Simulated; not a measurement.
# Nb5Sb4: a trial structure relaxed, part 3 of 4

Aim: relax Nb5Sb4 from this start, structure reported for this formula (I4/m, No. 87), and see where it ends.

DFT PBE, scalar-relativistic, plane waves, PAW.

## (4) Full relaxation

File input.yaml:

```yaml
crystal:
  lattice:
    - [-5.2084429603, 5.2084429603, 1.7850268987]
    - [5.2084429603, -5.2084429603, 1.7850268987]
    - [5.2084429603, 5.2084429603, -1.7850268987]
  atoms:
    - { symbol: Nb, position: [0.3718705486, 0.3114384712, 0.6833090198] }
    - { symbol: Nb, position: [0.3114384712, 0.6281294514, 0.9395679227] }
    - { symbol: Nb, position: [0.6281294514, 0.6885615288, 0.3166909802] }
    - { symbol: Nb, position: [0.6885615288, 0.3718705486, 0.0604320773] }
    - { symbol: Nb, position: [0.0, 0.0, 0.0] }
    - { symbol: Sb, position: [0.2928901853, 0.0530606858, 0.3459508711] }
    - { symbol: Sb, position: [0.0530606858, 0.7071098147, 0.7601705005] }
    - { symbol: Sb, position: [0.7071098147, 0.9469393142, 0.6540491289] }
    - { symbol: Sb, position: [0.9469393142, 0.2928901853, 0.2398294995] }
basis:
  ecutwfc: 420
kpoints:
  mp_grid: { grid: [12, 12, 12] }
hamiltonian:
  xc: pbe
scf:
  occupations: { method: gaussian, width: 0.1 }
output:
  forces: true
  stress: true
  eigenvalues: true
relax:
  adjacent_minimum: "off"
  f_tol: 0.01
  max_steps: 80
  cell: { stress_tol: 0.05 }
```

On the command line:

```sh
$ dft run input.yaml --threads 4 --pin off --max-ram 10240MiB --backend cpu --events-out ev --progress --plain --runs-dir out
```

The program printed:

```text
Warning: RAYON_NUM_THREADS=4 ignored (pool sized by the plan → 4); use --threads N
basis.fft_grid_basis auto: the FFT boxes are laid along the combinations [[1, 1, 0], [0, 1, 0], [0, 0, 1]] of the cell's own vectors, 3.570, 7.579 and 7.579 Å long. The dense box has 24×54×54 points. Along the cell's own vectors, as sized, it would have 54×54×54, 2.25 times as many. Of the 8 symmetry operations that the crystal satisfies within crystal.symmetry.tolerance (time reversal apart; of a slab, those that keep its plane) the dense box along the cell's own vectors carries 8, and the one as laid loses 6 of those. basis.fft_grid_basis: typed keeps the cell's own vectors: state it where this run's energies or levels are differenced outside the engine with another run's, or held beside a run that keeps those vectors.
Engine: dft, x86_64-unknown-linux-gnu
Pseudopotentials: kind: paw
Pseudopotential: Nb, paw, valence charge 13, recommended cutoff 420 eV (normal), Nb.paw
Pseudopotential: Sb, paw, valence charge 15, recommended cutoff 420 eV (normal), Sb.paw
Functional definition: PBE
  parameter kappa = 0.804
  parameter beta = 0.06672455060314922
  exchange = pbe_x(kappa = kappa, mu = beta*pi^2/3)
  correlation = pbe_c(beta = beta)
Crystal: 9 atoms, lattice volume = 193.696 Å³
Basis set: ecut = 420 eV, 3797 PW (Γ), FFT grids on a1+a2, a2, a3, exchange–correlation on 48×108×108 points (8 copies of the dense FFT grid, shifted against one another)
Bands: 75, of which v1, the nominal top of the filled ones, is band 63 counted from 1 (62 counted from 0)
Symmetry: 8 space group operations
Space group: I4/m (ITA 87), of the structure as read, at distance tolerance 5.8e-5 Å
k-points: 242 of 1728
Non-local potential: Nb, projectors of the file, l = 0: 3, l = 1: 2, l = 2: 2, l = 3: 1
Non-local potential: Sb, projectors of the file, l = 0: 2, l = 1: 2, l = 2: 2, l = 3: 2
PAW form: soft (Blöchl's): semilocal exchange-correlation on the pseudo side does not see the compensation charge
PAW one-centre angular grid: Nb, 590 points (default); XC on 64 Gauss nodes
PAW one-centre angular grid: Sb, 590 points (default); XC on 64 Gauss nodes
Initial density: superposition of atomic densities (neutral atoms: chi_scale 0, normalization atom), corrected by the library's trained network
Initial wavefunctions: pseudopotential atomic-orbital guess
Functional: x = pbe(κ = 0.804, μ = 0.2195149727645171), c = pbe(β = 0.06672455060314922)
SCF iter   1: F=—  HF=-48702.136336 eV  |F-HF|=—  |Δ(HF+E_count)|=         —  Δρ=2.84e-3  dr2=2.80e-2  ethr=1.77e-3  ⟨swp⟩=6.0  Hψ=71174  notcnv=0
preconditioner: auto → Kerker (q_TF=auto, 2.536 Å⁻¹)  [metal: Δε(μ)=0.000 eV  Ē_g=5.500 eV  σ=0.100 eV  W_gap=0.00  n_scr=56 (ndim 8)  ℏωp=17.9 eV  f_vac=0.000  D(μ)=4.09/eV (n_scr^D=28)]
SCF iter   2: F=—  HF=-48702.136425 eV  |F-HF|=—  |Δ(HF+E_count)|=   8.88e-5  Δρ=1.67e-3  dr2=9.41e-3  ethr=2.24e-5  ⟨swp⟩=1.5  Hψ=21768  notcnv=0
SCF iter   3: F=—  HF=-48702.136573 eV  |F-HF|=—  |Δ(HF+E_count)|=   1.49e-4  Δρ=2.62e-4  dr2=1.78e-4  ethr=7.53e-6  ⟨swp⟩=2.0  Hψ=21333  notcnv=0
SCF iter   4: F=—  HF=-48702.136556 eV  |F-HF|=—  |Δ(HF+E_count)|=   1.74e-5  Δρ=7.17e-5  dr2=1.63e-5  ethr=1.42e-7  ⟨swp⟩=2.0  Hψ=27537  notcnv=0
SCF iter   5: F=—  HF=-48702.136791 eV  |F-HF|=—  |Δ(HF+E_count)|=   2.35e-4  Δρ=2.29e-5  dr2=1.17e-6  ethr=1.30e-8  ⟨swp⟩=2.0  Hψ=27308  notcnv=0
SCF iter   6: F=-48702.136791 eV  HF=-48702.136791 eV  |F-HF|=8.22e-9  |Δ(HF+E_count)|=   4.52e-8  Δρ=6.35e-6  dr2=9.38e-8  ethr=8.00e-11  ⟨swp⟩=10.0  Hψ=76916  notcnv=0
SCF 1 converged in 6 iterations: F = -48702.136791 eV  dr2 = 9.38e-8
relax step   1: F+E_penalty+E_count = -48702.13679062 eV  Δ(F+E_penalty+E_count) = +0.000e0 eV  max|allowed force component| = 5.584e-2 eV/Å  Δτ_max = 0.0000 Å  P = +0.043 GPa  Ω = 193.696 Å³  (6 SCF iters, dr2 threshold 1.00e-7 eV, accepted)
Crystal: 9 atoms, lattice volume = 194.312 Å³
Basis set: ecut = 420 eV, 3799 PW (Γ), FFT grids on a1+a2, a2, a3, exchange–correlation on 48×108×108 points (8 copies of the dense FFT grid, shifted against one another)
Initial density: handed on by an earlier stage of this run
Initial wavefunctions: those handed on with the density
iter 1 solved again at ethr=1.10e-4 eV; its pass at ethr=3.10e-3 eV (dr2=1.38e-1 eV) is discarded
SCF iter   1: F=—  HF=-48702.146845 eV  |F-HF|=—  |Δ(HF+E_count)|=         —  Δρ=4.52e-3  dr2=1.36e-1  ethr=1.10e-4  ⟨swp⟩=1.0  Hψ=82090  notcnv=0
preconditioner: auto → Kerker (q_TF=auto, 2.535 Å⁻¹)  [metal: Δε(μ)=0.001 eV  Ē_g=5.496 eV  σ=0.100 eV  W_gap=0.00  n_scr=56 (ndim 8)  ℏωp=17.9 eV  f_vac=0.001  D(μ)=4.38/eV (n_scr^D=28)]
SCF iter   2: F=—  HF=-48702.136840 eV  |F-HF|=—  |Δ(HF+E_count)|=   1.00e-2  Δρ=2.40e-3  dr2=4.09e-2  ethr=1.09e-4  ⟨swp⟩=1.3  Hψ=18217  notcnv=0
SCF iter   3: F=—  HF=-48702.132068 eV  |F-HF|=—  |Δ(HF+E_count)|=   4.77e-3  Δρ=3.89e-4  dr2=8.90e-4  ethr=3.27e-5  ⟨swp⟩=2.0  Hψ=19907  notcnv=0
SCF iter   4: F=—  HF=-48702.131897 eV  |F-HF|=—  |Δ(HF+E_count)|=   1.70e-4  Δρ=8.96e-5  dr2=2.46e-5  ethr=7.12e-7  ⟨swp⟩=2.0  Hψ=23219  notcnv=0
SCF iter   5: F=—  HF=-48702.132129 eV  |F-HF|=—  |Δ(HF+E_count)|=   2.32e-4  Δρ=2.70e-5  dr2=1.53e-6  ethr=1.96e-8  ⟨swp⟩=2.0  Hψ=26566  notcnv=0
SCF iter   6: F=-48702.132129 eV  HF=-48702.132129 eV  |F-HF|=3.82e-8  |Δ(HF+E_count)|=   3.65e-7  Δρ=7.55e-6  dr2=1.67e-7  ethr=1.78e-10  ⟨swp⟩=7.4  Hψ=69509  notcnv=0
SCF 2 converged in 6 iterations: F = -48702.132129 eV  dr2 = 1.67e-7
relax step   2: F+E_penalty+E_count = -48702.13212868 eV  Δ(F+E_penalty+E_count) = +4.662e-3 eV  max|allowed force component| = 1.053e-1 eV/Å  Δτ_max = 0.0331 Å  P = +0.006 GPa  Ω = 194.312 Å³  energy of the carried Pulay correction = -1.450e-4 eV  (6 SCF iters, dr2 threshold 2.23e-7 eV, rejected (line search))
Crystal: 9 atoms, lattice volume = 193.917 Å³
iter 1 solved again at ethr=4.41e-5 eV; its pass at ethr=3.10e-3 eV (dr2=5.51e-2 eV) is discarded
SCF iter   1: F=—  HF=-48702.144545 eV  |F-HF|=—  |Δ(HF+E_count)|=         —  Δρ=2.86e-3  dr2=5.52e-2  ethr=4.41e-5  ⟨swp⟩=2.4  Hψ=81109  notcnv=0
preconditioner: auto → Kerker (q_TF=auto, 2.536 Å⁻¹)  [metal: Δε(μ)=0.001 eV  Ē_g=5.510 eV  σ=0.100 eV  W_gap=0.01  n_scr=56 (ndim 8)  ℏωp=17.9 eV  f_vac=0.001  D(μ)=4.24/eV (n_scr^D=28)]
SCF iter   2: F=—  HF=-48702.140521 eV  |F-HF|=—  |Δ(HF+E_count)|=   4.02e-3  Δρ=1.49e-3  dr2=1.56e-2  ethr=4.41e-5  ⟨swp⟩=1.3  Hψ=18247  notcnv=0
SCF iter   3: F=—  HF=-48702.138653 eV  |F-HF|=—  |Δ(HF+E_count)|=   1.87e-3  Δρ=2.52e-4  dr2=4.08e-4  ethr=1.25e-5  ⟨swp⟩=2.0  Hψ=19699  notcnv=0
SCF iter   4: F=—  HF=-48702.138565 eV  |F-HF|=—  |Δ(HF+E_count)|=   8.77e-5  Δρ=6.58e-5  dr2=1.32e-5  ethr=3.26e-7  ⟨swp⟩=2.0  Hψ=21695  notcnv=0
SCF iter   5: F=—  HF=-48702.138554 eV  |F-HF|=—  |Δ(HF+E_count)|=   1.04e-5  Δρ=2.07e-5  dr2=9.20e-7  ethr=1.06e-8  ⟨swp⟩=2.0  Hψ=28483  notcnv=0
SCF iter   6: F=—  HF=-48702.138797 eV  |F-HF|=—  |Δ(HF+E_count)|=   2.42e-4  Δρ=5.63e-6  dr2=9.38e-8  ethr=7.36e-10  ⟨swp⟩=2.0  Hψ=28494  notcnv=0
SCF iter   7: F=—  HF=-48702.138797 eV  |F-HF|=—  |Δ(HF+E_count)|=   3.23e-9  Δρ=1.59e-6  dr2=1.51e-8  ethr=7.50e-11  ⟨swp⟩=2.3  Hψ=29283  notcnv=0
SCF iter   8: F=—  HF=-48702.138797 eV  |F-HF|=—  |Δ(HF+E_count)|=  2.91e-11  Δρ=6.70e-7  dr2=2.98e-9  ethr=1.21e-11  ⟨swp⟩=2.0  Hψ=21744  notcnv=0
SCF iter   9: F=—  HF=-48702.138797 eV  |F-HF|=—  |Δ(HF+E_count)|=  7.28e-11  Δρ=2.82e-7  dr2=3.97e-10  ethr=2.38e-12  ⟨swp⟩=2.0  Hψ=23276  notcnv=0
SCF iter  10: F=-48702.138797 eV  HF=-48702.138797 eV  |F-HF|=1.46e-11  |Δ(HF+E_count)|=  2.91e-11  Δρ=1.17e-7  dr2=4.39e-11  ethr=1.00e-12  ⟨swp⟩=4.8  Hψ=56977  notcnv=0
SCF 3 converged in 10 iterations: F = -48702.138797 eV  dr2 = 4.39e-11
relax step   3: F+E_penalty+E_count = -48702.13879658 eV  Δ(F+E_penalty+E_count) = -2.006e-3 eV  max|allowed force component| = 2.648e-3 eV/Å  Δτ_max = 0.0122 Å  P = -0.018 GPa  Ω = 193.917 Å³  energy of the carried Pulay correction = -5.224e-5 eV  (10 SCF iters, accepted)
Initial wavefunctions: pseudopotential atomic-orbital guess (no wavefunctions were taken with the density)
iter 1 solved again at ethr=4.46e-8 eV; its pass at ethr=3.10e-3 eV (dr2=5.57e-5 eV) is discarded
SCF iter   1: F=—  HF=-48702.138610 eV  |F-HF|=—  |Δ(HF+E_count)|=         —  Δρ=7.07e-6  dr2=4.68e-9  ethr=4.46e-8  ⟨swp⟩=3.9  Hψ=119076  notcnv=0
eigensolver tolerance schedule: the retry pair's looser diagonalisation over-reported the residual by 11913.13 of it (diagonalisation noise at 0.21 of the residual, at the tolerance the schedule requests for it); recorded, not acted on — ethr = c·dr2/N_el stays at c = 1.0e-1
preconditioner: auto → Kerker (q_TF=auto, 2.536 Å⁻¹)  [metal: Δε(μ)=0.003 eV  Ē_g=5.505 eV  σ=0.100 eV  W_gap=0.02  n_scr=56 (ndim 8)  ℏωp=17.9 eV  f_vac=0.001  D(μ)=4.23/eV (n_scr^D=28)]
SCF iter   2: F=—  HF=-48702.138849 eV  |F-HF|=—  |Δ(HF+E_count)|=   2.38e-4  Δρ=3.62e-6  dr2=1.22e-9  ethr=3.74e-12  ⟨swp⟩=3.1  Hψ=41176  notcnv=0
iter 3 did not close the SCF: its close was put off for the readings that it lacked (scf_convergence_deferred on its scf_iter line)
SCF iter   3: F=-48702.138849 eV  HF=-48702.138849 eV  |F-HF|=7.42e-10  |Δ(HF+E_count)|=   9.88e-8  Δρ=3.56e-7  dr2=2.88e-11  ethr=1.00e-12  ⟨swp⟩=2.5  Hψ=32613  notcnv=0
iter 4 did not close the SCF: its close was put off for the readings that it lacked (scf_convergence_deferred on its scf_iter line)
SCF iter   4: F=-48702.138849 eV  HF=-48702.138849 eV  |F-HF|=1.46e-11  |Δ(HF+E_count)|=  7.28e-10  Δρ=3.83e-8  dr2=4.67e-12  ethr=1.00e-12  ⟨swp⟩=1.0  Hψ=18150  notcnv=0
iter 5 did not close the SCF: its close was put off for the readings that it lacked (scf_convergence_deferred on its scf_iter line)
SCF iter   5: F=-48702.138849 eV  HF=-48702.138849 eV  |F-HF|=7.28e-12  |Δ(HF+E_count)|=  1.46e-11  Δρ=1.17e-8  dr2=1.12e-12  ethr=1.00e-12  ⟨swp⟩=1.0  Hψ=18150  notcnv=0
iter 6 did not close the SCF: its close was put off for the readings that it lacked (scf_convergence_deferred on its scf_iter line)
SCF iter   6: F=-48702.138849 eV  HF=-48702.138849 eV  |F-HF|=0.00e0  |Δ(HF+E_count)|=    0.00e0  Δρ=6.32e-9  dr2=2.62e-13  ethr=1.00e-12  ⟨swp⟩=1.0  Hψ=18150  notcnv=0
SCF iter   7: F=-48702.138849 eV  HF=-48702.138849 eV  |F-HF|=7.28e-12  |Δ(HF+E_count)|=    0.00e0  Δρ=2.60e-9  dr2=3.51e-14  ethr=1.00e-12  ⟨swp⟩=1.2  Hψ=37525  notcnv=0
SCF 4 converged in 7 iterations: F = -48702.138849 eV  dr2 = 3.51e-14
relax step   4: F+E_penalty+E_count = -48702.13884877 eV  Δ(F+E_penalty+E_count) = -5.219e-5 eV  max|allowed force component| = 2.655e-3 eV/Å  Δτ_max = 0.0000 Å  P = -0.018 GPa  Ω = 193.917 Å³  stress off target by 2.92e-2 GPa  SCF on the basis re-selected at this cell (its energy is not comparable with the rows above)  (7 SCF iters)
basis re-selected at this cell: Δ(F+E_penalty+E_count) = -5.219e-5 eV, ΔP = -0.000 GPa vs the last step (what re-selecting the basis moved, of the pressure what is left beyond the Pulay correction that the steps carried, after the strain that the cell walked since its last selection, with what the two solves' SCF thresholds leave and, on support functions, any second-order correction that the steps lacked; it is no measure of the basis error at this ecutwfc). This SCF's stress stands 2.92e-2 GPa from its target on what of the cell is left free (relax.cell.stress_tol is 5.00e-2 GPa) and its largest allowed force component is 2.66e-3 eV/Å (relax.f_tol is 1.00e-2 eV/Å): within both
SCF converged after 7 iterations
Free energy (F): -48702.138849 eV
Harris-Foulkes:  -48702.138849 eV  (|F-HF|=7.28e-12)
Internal energy: -48702.117689 eV  (E = F + TS)
E sigma→0 (E₀):  -48702.128269 eV
Entropy (-TS):   -0.021159 eV (-2.351 meV/atom)
Fermi energy:    14.758227 eV
--- Per-component energies (eV) ---
  E_band       = -942.868562
  E_kinetic    = 2801.092294
  E_local      = -9864.893449  (includes V_loc(G=0)·N_el)
  E_nonlocal   = 2054.565611
  E_hartree    = 4023.008069
  E_xc         = -1432.554198
  E_vxc        = -1451.856476  (∫ρ·V_xc dr)
  E_paw        = -33675.927057  (= ΣΔE_a)
  E_vpaw       = -2527.792701  (= ΣTr[D̂ρ^β])
  E_aug_tail   = 0.000030  (compensation charges beyond the density's cutoff)
  E_ewald      = -12607.408989
  E_smearing   = -0.021159  (= −TS)
  E_closure    = 0.000000  (closes the sum)
  Σ components = -48702.138849   (vs F -48702.138849, Δ=0.00e0)
--- Forces (eV/Å), atoms counted from 1 ---
  atom   1  Nb     0.00131564    -0.00212107    -0.00000000
  atom   2  Nb     0.00212107     0.00131564     0.00000000
  atom   3  Nb    -0.00131564     0.00212107    -0.00000000
  atom   4  Nb    -0.00212107    -0.00131564     0.00000000
  atom   5  Nb    -0.00000000    -0.00000000    -0.00000000
  atom   6  Sb     0.00111633    -0.00265501    -0.00000000
  atom   7  Sb     0.00265501     0.00111633     0.00000000
  atom   8  Sb    -0.00111633     0.00265501    -0.00000000
  atom   9  Sb    -0.00265501    -0.00111633     0.00000000
  max |Σ_I F_I| component: 1.47e-17 eV/Å
--- Stress (GPa, compression-positive) ---
       -0.011982      -0.000000       0.000000
        0.000000      -0.011982       0.000000
        0.000000       0.000000      -0.029190
  P = ⅓ Tr σ = -0.0177 GPa (-0.177 kbar)
--- Band table (eV; the first three rows and the last of 242) ---
  k-point 0: bands = ["-40.1575", "-40.1228", "-40.1173", "-40.1173", "-39.8786", "-16.4181", "-16.4181", "-16.3931", "-16.2917", "-16.2677", "-16.2572", "-16.2452", "-16.2452", "-16.2163", "-16.2163", "-16.1592", "-16.1551", "-15.7937", "-15.7937", "-15.7341", "-13.9341", "-13.9325", "-13.9310", "-13.9285", "-13.9285", "-13.9272", "-13.9272", "-13.9122", "-13.8921", "-13.8884", "-13.8826", "-13.8826", "-13.8714", "-13.8714", "-13.8667", "-13.8644", "-13.8640", "-13.8640", "-13.8564", "-13.8473", "3.3763", "4.8959", "4.8959", "5.7663", "9.3393", "9.5413", "10.1924", "10.1924", "11.6649", "12.5581", "12.6727", "12.9848", "12.9848", "13.1617", "13.2091", "13.2091", "13.4414", "13.6949", "13.7854", "13.7854", "14.3012", "14.3012", "14.8802", "15.2894", "15.7980", "16.0843", "16.2692", "16.7689", "17.0116", "17.0662", "17.0662", "17.0797", "17.3045", "17.3045", "18.0903"]
  k-point 1: bands = ["-40.1572", "-40.1235", "-40.1173", "-40.1169", "-39.8786", "-16.4231", "-16.4178", "-16.3907", "-16.2923", "-16.2695", "-16.2577", "-16.2453", "-16.2443", "-16.2163", "-16.2139", "-16.1596", "-16.1500", "-15.7961", "-15.7937", "-15.7343", "-13.9339", "-13.9326", "-13.9310", "-13.9285", "-13.9284", "-13.9272", "-13.9267", "-13.9120", "-13.8921", "-13.8885", "-13.8828", "-13.8820", "-13.8719", "-13.8714", "-13.8668", "-13.8654", "-13.8642", "-13.8630", "-13.8565", "-13.8474", "3.3942", "4.8558", "4.9075", "5.7547", "9.3531", "9.5644", "10.1766", "10.2482", "11.6631", "12.5297", "12.6778", "12.9300", "13.0213", "13.1819", "13.2004", "13.2253", "13.3759", "13.5565", "13.8128", "13.9590", "14.2607", "14.3203", "14.9214", "15.3075", "15.7746", "16.0439", "16.2572", "16.6683", "16.9085", "16.9360", "17.1235", "17.1996", "17.2688", "17.3255", "18.2053"]
  k-point 2: bands = ["-40.1563", "-40.1251", "-40.1173", "-40.1162", "-39.8785", "-16.4334", "-16.4170", "-16.3876", "-16.2932", "-16.2738", "-16.2584", "-16.2456", "-16.2428", "-16.2164", "-16.2078", "-16.1608", "-16.1363", "-15.8031", "-15.7937", "-15.7348", "-13.9335", "-13.9330", "-13.9312", "-13.9285", "-13.9281", "-13.9274", "-13.9252", "-13.9116", "-13.8920", "-13.8887", "-13.8834", "-13.8803", "-13.8733", "-13.8717", "-13.8670", "-13.8663", "-13.8646", "-13.8618", "-13.8569", "-13.8478", "3.4476", "4.7452", "4.9413", "5.7189", "9.3629", "9.6731", "10.1346", "10.3915", "11.6581", "12.4570", "12.6946", "12.8203", "13.0781", "13.1323", "13.1736", "13.2696", "13.2891", "13.4729", "13.8670", "14.1610", "14.1714", "14.3781", "15.0121", "15.3579", "15.7088", "15.9310", "16.2213", "16.4221", "16.7762", "16.8416", "17.1258", "17.2324", "17.2666", "17.3689", "18.1614"]
  k-point 241: bands = ["-40.1443", "-40.1313", "-40.1313", "-40.1090", "-39.8776", "-16.4563", "-16.4563", "-16.3826", "-16.2982", "-16.2913", "-16.2913", "-16.2561", "-16.2094", "-16.1731", "-16.1731", "-16.1552", "-16.0468", "-15.8377", "-15.8377", "-15.7401", "-13.9371", "-13.9288", "-13.9288", "-13.9277", "-13.9229", "-13.9188", "-13.9186", "-13.9186", "-13.8880", "-13.8828", "-13.8824", "-13.8818", "-13.8818", "-13.8728", "-13.8713", "-13.8711", "-13.8711", "-13.8566", "-13.8560", "-13.8560", "4.3236", "4.4920", "4.4920", "4.9285", "10.0455", "10.1804", "11.0902", "11.3344", "11.3344", "11.8907", "12.0538", "12.0538", "12.7008", "13.0633", "13.0633", "13.1199", "13.3644", "13.8266", "13.8266", "14.5068", "14.8464", "14.8677", "14.8677", "15.2297", "15.4578", "15.4578", "15.5370", "15.6926", "15.8875", "16.5419", "16.5897", "16.8381", "17.0175", "17.0175", "17.9853"]
--- Relaxed structure (3 steps of the walk, 2 accepted, 1 SCFs on fresh bases) ---
  F+E_penalty+E_count = -48702.13884877 eV   max|allowed force component| = 2.655e-3 eV/Å   (the final SCF, on the basis selected at the relaxed cell)
  cell:  # Å, volume = 193.9174 Å³
    - [-5.204354348467176, 5.204354348467176, 1.789876882207872]
    - [5.204354348467176, -5.204354348467176, 1.789876882207872]
    - [5.204354348467176, 5.204354348467176, -1.789876882207872]
  atoms:
    - { symbol: Nb, position: [0.37291054871160295, 0.311987161158307, 0.6848977098699099] }
    - { symbol: Nb, position: [0.311987161158307, 0.627089451288397, 0.939076612446704] }
    - { symbol: Nb, position: [0.6270894512883969, 0.688012838841693, 0.31510229013009006] }
    - { symbol: Nb, position: [0.688012838841693, 0.37291054871160295, 0.060923387553296016] }
    - { symbol: Nb, position: [1.8503327612059495e-20, -3.700665522411898e-20, -1.8503327612059504e-20] }
    - { symbol: Sb, position: [0.2931003257042576, 0.05356065032072844, 0.346660976024986] }
    - { symbol: Sb, position: [0.053560650320728376, 0.7068996742957423, 0.7604603246164708] }
    - { symbol: Sb, position: [0.7068996742957422, 0.9464393496792713, 0.6533390239750139] }
    - { symbol: Sb, position: [0.9464393496792716, 0.2931003257042575, 0.23953967538352922] }
```

Wall time 99 s (4 threads of Intel Xeon 6975P-C (Granite Rapids), shared host); peak memory 2.4 GiB.

Step by step:

```csv
step,energy from step 1 (eV/cell),largest force component (eV/Å),pressure (GPa),volume (Å³)
1,0.0000,0.0558,0.04,193.70
2,0.0047,0.1053,0.01,194.31
3,-0.0020,0.0026,-0.02,193.92
4,-0.0021,0.0027,-0.02,193.92
```

Step 1 is the start. Step 4 repeats the geometry before it on a plane-wave basis chosen anew for that cell, so its energy need not be comparable with the rows above. Step 2 was tried and not accepted.

Lengths and angles in the start's conventional setting:

|  | before | after | change |
| --- | --- | --- | --- |
| a (Å) | 10.417 | 10.409 | -0.1 % |
| b (Å) | 10.417 | 10.409 | -0.1 % |
| c (Å) | 3.570 | 3.580 | +0.3 % |
| volume (Å³/atom) | 21.52 | 21.55 | +0.1 % |
| shortest distance (Å) | 2.814 | 2.815 | 0.0 % |
| space group (0.01 Å) | I4/m | I4/m | same |

Forces and stress were held to the start's 8 operations: a distortion of lower symmetry was not tested.

(Continued in part 4 of 4.)
